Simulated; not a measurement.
**AgCl: response to strain**

Aim: deform AgCl (equal xx and yy strain of -1 %) and compute stress, forces and field gradients with LAPW, PAW and all-electron datasets made for the crystal.

Program: an electronic-structure code. Level of theory: DFT PBEsol, scalar-relativistic. These are calculated values, not measurements.

## 1. The system as given

It takes space group Pm-3m (No. 221, cubic). Conventional cell: a = 3.434 Å, b = 3.434 Å, c = 3.434 Å, α = 90.00°, β = 90.00°, γ = 90.00°. Around Ag (site symmetry m-3m) lie 8 Cl at 2.97 Å. Around Cl (site symmetry m-3m) lie 8 Ag at 2.97 Å.

Structure file:

```cif
data_structure
_symmetry_space_group_name_H-M 'Pm-3m'
_symmetry_Int_Tables_number 221
_cell_length_a 3.4340
_cell_length_b 3.4340
_cell_length_c 3.4340
_cell_angle_alpha 90.000
_cell_angle_beta 90.000
_cell_angle_gamma 90.000
_cell_volume 40.49
loop_
_atom_site_label
_atom_site_type_symbol
_atom_site_symmetry_multiplicity
_atom_site_Wyckoff_symbol
_atom_site_fract_x
_atom_site_fract_y
_atom_site_fract_z
_atom_site_occupancy
Ag1 Ag 1 a 0.00000 0.00000 0.00000 1
Cl1 Cl 1 b 0.50000 0.50000 0.50000 1
```

The file gives the conventional cell by its symmetry; the runs use the cell typed in the input.

Atoms are numbered in the order of the input: Ag1, Cl2.

## 2. The deformed structure

Space group Pm-3m before, P4/mmm after.

## 3. LAPW, all electrons

The input, input.yaml:

```yaml
crystal:
  lattice:
    - [3.39963327, 0.0, 0.0]
    - [0.0, 3.39963327, 0.0]
    - [0.0, 0.0, 3.433973]
  atoms:
    - { symbol: Ag, position: [0.0, 0.0, 0.0] }
    - { symbol: Cl, position: [0.5, 0.5, 0.5] }
kpoints:
  mp_grid: { grid: [9, 9, 9] }
  band_path:
    path:
      - [0.0, 0.0, 0.0]
      - [0.0, 0.5, 0.0]
      - [0.5, 0.5, 0.0]
      - [0.0, 0.0, 0.0]
      - [0.0, 0.0, 0.5]
      - [0.0, 0.5, 0.5]
      - [0.5, 0.5, 0.5]
      - [0.0, 0.0, 0.5]
      - [0.0, 0.5, 0.0]
    npoints: 5
scf:
  occupations: { method: fermi_dirac, width: 0.01 }
hamiltonian:
  xc: pbesol
  pseudopotentials: { kind: all_electron, lapw: { basis_error: 0.001 } }
output:
  forces: true
  stress: true
  eigenvalues: true
```

Command:

```console
$ dft run input.yaml --threads 1 --pin off --max-ram 3072MiB --backend cpu --events-out ev --progress --plain --runs-dir out
```

What it wrote, shortened:

```text
LAPW: plane waves up to 6.967 Å⁻¹, error target 1.0e-3 eV per atom; small_component_spin mean_spin; Cl in spheres of 1.338 Å, 15 of its electrons in bands, Dirac shells []; Ag in spheres of 1.616 Å, 19 of its electrons in bands, Dirac shells []
[...]
Pseudopotentials: kind: all_electron
Pseudopotential: Ag, LAPW, valence charge 19, Koelling and Harmon's equation, gaussian nucleus
Pseudopotential: Cl, LAPW, valence charge 15, Koelling and Harmon's equation, gaussian nucleus
Functional definition: PBEsol
[...]
Crystal: 2 atoms, lattice volume = 39.688 Å³
Basis set: ecut = 184.91621311040086 eV, 251 PW (Γ), exchange–correlation at level 2
Bands: 21, of which v1, the nominal top of the filled ones, is band 17 counted from 1 (16 counted from 0)
Symmetry: 16 space group operations
Space group: P4/mmm (ITA 123), of the structure as read, at distance tolerance 3.4e-5 Å
k-points: 75 of 729
[...]
SCF iter   1: F=—  HF=-157128.118321 eV  |F-HF|=—  |Δ(HF+E_count)|=         —  Δρ=2.23e-2  dr2=4.36e-1  ethr=1.28e-3  ⟨swp⟩=2.1  Hψ=10208  notcnv=0
[...]
the basis was enlarged: its passes take 315.3 KiB over the memory plan, 1 of 1 planned eigensolver slots
[...]
SCF iter   8: F=-157127.841257 eV  HF=-157127.841257 eV  |F-HF|=3.42e-8  |Δ(HF+E_count)|=   9.68e-8  Δρ=1.34e-5  dr2=9.64e-8  ethr=7.55e-9  ⟨swp⟩=2.0  Hψ=4575  notcnv=0
[...]
NSCF: frozen V_eff on 41 k-points
SCF converged after 8 iterations
Free energy (F): -157127.841257 eV
[...]
E sigma→0 (E₀):  -157127.841257 eV
Fermi energy:    9.834255 eV
[...]
--- Forces (eV/Å), atoms counted from 1 ---
  atom   1  Ag    -0.00000000    -0.00000000     0.00000000
  atom   2  Cl    -0.00000000    -0.00000000     0.00000000
[...]
--- Stress (GPa, compression-positive) ---
       -3.622233       0.000000       0.000000
        0.000000      -3.622233       0.000000
        0.000000       0.000000      -4.098244
  P = ⅓ Tr σ = -3.7809 GPa (-37.809 kbar)
--- Band table (eV; the first three rows and the last of 75) ---
  k-point 0: bands = ["-235.2157", "-174.4336", "-174.4299", "-174.4299", "-79.9422", "-43.4900", "-43.4900", "-43.4870", "-5.0696", "6.7782", "6.7949", "7.7818", "7.7818", "7.7939", "7.9752", "8.0734", "8.0734", "10.0443", "18.7499", "18.8100", "23.1710"]
[...]
```

It took 6.6 s on 1 thread of Intel Xeon 6975P-C (Granite Rapids), shared host; peak memory 0.36 GiB.

This run gives: pressure -3.78 GPa; gap 0.41 eV, indirect from Z to Γ.

## 4. Frozen-core PAW

The input, input.yaml:

```yaml
crystal:
  lattice:
    - [3.39963327, 0.0, 0.0]
    - [0.0, 3.39963327, 0.0]
    - [0.0, 0.0, 3.433973]
  atoms:
    - { symbol: Ag, position: [0.0, 0.0, 0.0] }
    - { symbol: Cl, position: [0.5, 0.5, 0.5] }
kpoints:
  mp_grid: { grid: [9, 9, 9] }
scf:
  occupations: { method: fermi_dirac, width: 0.01 }
hamiltonian:
  xc: pbesol
  pseudopotentials: { kind: paw }
output:
  forces: true
  stress: true
  eigenvalues: true
  efg: { contact_densities: true }
```

Command:

```console
$ dft run input.yaml --threads 1 --pin off --max-ram 3072MiB --backend cpu --events-out ev --progress --plain --runs-dir out
```

What it wrote, shortened:

```text
Ag: output.efg is read without spin–orbit coupling, which moves field gradients at and beside such atoms by some per cent and up to a factor of two; PAW files take it under magnetization.noncollinear and magnetization.spin_orbit
[...]
Pseudopotentials: kind: paw
Pseudopotential: Ag, paw, valence charge 19, recommended cutoff 420 eV (normal)
Pseudopotential: Cl, paw, valence charge 7, recommended cutoff 420 eV (normal)
[... 1 set-up line as earlier in the session ...]
[...]
Crystal: 2 atoms, lattice volume = 39.688 Å³
Basis set: ecut = 420 eV, 751 PW (Γ), exchange–correlation on 48×48×48 points (8 copies of the dense FFT grid, shifted against one another)
Bands: 17, of which v1, the nominal top of the filled ones, is band 13 counted from 1 (12 counted from 0)
[... 2 set-up lines as earlier in the session ...]
k-points: 75 of 729
[...]
  atom   1  Ag    -0.00000000     0.00000000     0.00000000
  atom   2  Cl     0.00000000     0.00000000     0.00000000
[...]
--- Stress (GPa, compression-positive) ---
       -3.622556       0.000000       0.000000
        0.000000      -3.622556       0.000000
        0.000000       0.000000      -4.098444
  P = ⅓ Tr σ = -3.7812 GPa (-37.812 kbar)
--- PAW observables at the nuclei: V_zz in 10²¹ V/m², potentials from the cell's mean, atoms counted from 1 ---
  atom   1  Ag V_zz =    -0.126194   η = 0.0000   by run symmetry: allowed
            electrostatic potential = -7476.131530 V   contact ρ = 946923.220623 e/Å³
  atom   2  Cl V_zz =    +0.484752   η = 0.0000   by run symmetry: allowed
            electrostatic potential = -1778.853913 V   contact ρ = 24021.558737 e/Å³
--- Band table (eV; the first three rows and the last of 75) ---
  k-point 0: bands = ["-80.9214", "-44.4695", "-44.4695", "-44.4663", "-6.0507", "5.8008", "5.8177", "6.8048", "6.8048", "6.8168", "6.9962", "7.0944", "7.0944", "9.0640", "17.7704", "17.8305", "22.1932"]
[...]
```

Run time: 2.1 s. Hardware: 1 thread of Intel Xeon 6975P-C (Granite Rapids), shared host; peak memory 0.4 GiB.

Read from it: pressure -3.78 GPa; gap on the k mesh 0.44 eV (an odd mesh misses the zone boundary); Vzz Ag1 -0.13 (η = 0.00), Cl2 0.48 (η = 0.00) (10²¹ V/m²).

## 5. All-electron PAW on datasets made for the crystal

Changes to input.yaml since step 4:

```diff
@@ -14,3 +14,3 @@
   xc: pbesol
-  pseudopotentials: { kind: paw }
+  pseudopotentials: { kind: all_electron, datasets: crystal }
 output:
```

Command:

```console
$ dft run input.yaml --threads 1 --pin off --max-ram 3072MiB --backend cpu --events-out ev --progress --plain --runs-dir out
```

What it wrote, shortened:

```text
[...]
Ag: output.efg is read without spin–orbit coupling, which moves field gradients at and beside such atoms by some per cent and up to a factor of two; PAW files take it under magnetization.noncollinear and magnetization.spin_orbit
[...]
[... 1 set-up line as earlier in the session ...]
Pseudopotential: Ag, paw, valence charge 19, recommended cutoff 260 eV (normal), Koelling and Harmon's equation, gaussian nucleus
Pseudopotential: Cl, paw, valence charge 7, recommended cutoff 260 eV (normal), Koelling and Harmon's equation, gaussian nucleus
[... 1 set-up line as earlier in the session ...]
[...]
Crystal: 2 atoms, lattice volume = 39.688 Å³
Basis set: ecut = 260 eV, 381 PW (Γ), exchange–correlation on 36×36×40 points (8 copies of the dense FFT grid, shifted against one another)
Bands: 13, of which v1, the nominal top of the filled ones, is band 9 counted from 1 (8 counted from 0)
[... 1 set-up line as earlier in the session ...]
[...]
  atom   1  Ag     0.00000000     0.00000000     0.00000000
  atom   2  Cl    -0.00000000    -0.00000000     0.00000000
[...]
--- Stress (GPa, compression-positive) ---
       -3.621509       0.000000       0.000000
        0.000000      -3.621509       0.000000
        0.000000       0.000000      -4.097476
  P = ⅓ Tr σ = -3.7802 GPa (-37.802 kbar)
  It holds what live shells' own plane waves past their cutoff add
--- PAW observables at the nuclei: V_zz in 10²¹ V/m², potentials from the cell's mean, atoms counted from 1 ---
  atom   1  Ag V_zz =    -0.124460   η = 0.0000   by run symmetry: allowed
            electrostatic potential = -7474.170185 V   contact ρ = 946916.928540 e/Å³
  atom   2  Cl V_zz =    +0.482211   η = 0.0000   by run symmetry: allowed
            electrostatic potential = -1777.456914 V   contact ρ = 24046.193465 e/Å³
--- Band table (eV; the first three rows and the last of 75) ---
  k-point 0: bands = ["-5.0699", "6.7784", "6.7950", "7.7817", "7.7817", "7.7939", "7.9749", "8.0732", "8.0732", "10.0442", "18.7497"]
[...]
```

Run time: 4.4 s. Hardware: 1 thread of Intel Xeon 6975P-C (Granite Rapids), shared host; peak memory 0.49 GiB.

This run gives: pressure -3.78 GPa; gap on the k mesh 0.44 eV (an odd mesh misses the zone boundary); Vzz Ag1 -0.12 (η = 0.00), Cl2 0.48 (η = 0.00) (10²¹ V/m²).

## 6. Stress and forces compared

Stress (GPa, compression positive):

```csv
method,xx,yy,zz,yz,xz,xy
LAPW,-3.62,-3.62,-4.10,0.00,0.00,0.00
PAW,-3.62,-3.62,-4.10,0.00,0.00,0.00
crystal datasets,-3.62,-3.62,-4.10,0.00,0.00,0.00
```

| method | pressure (GPa) | gap on the k mesh (eV) | Vzz Ag1 (10²¹ V/m²) | Vzz Cl2 (10²¹ V/m²) | SCF cycles, all passes |
| --- | --- | --- | --- | --- | --- |
| LAPW | -3.78 | 0.44 | – | – | 8 |
| PAW | -3.78 | 0.44 | -0.13 | 0.48 | 6 |
| crystal datasets | -3.78 | 0.44 | -0.12 | 0.48 | 8 |

## 7. Results

```
                                 quantity                                              value
                                 pressure  LAPW -3.78, PAW -3.78, crystal datasets -3.78 GPa
largest shear or deviatoric stress (LAPW)                                           0.32 GPa
```

**Reading.** The largest part of the stress beyond the pressure is 0.32 GPa in size, in the zz component; the atoms are carried along and not relaxed. No run of the undeformed cell stands beside it, so the pressure holds what the given cell had before the change. PAW: stress within 0.01 GPa of LAPW. Crystal datasets: stress within 0.01 GPa of LAPW.
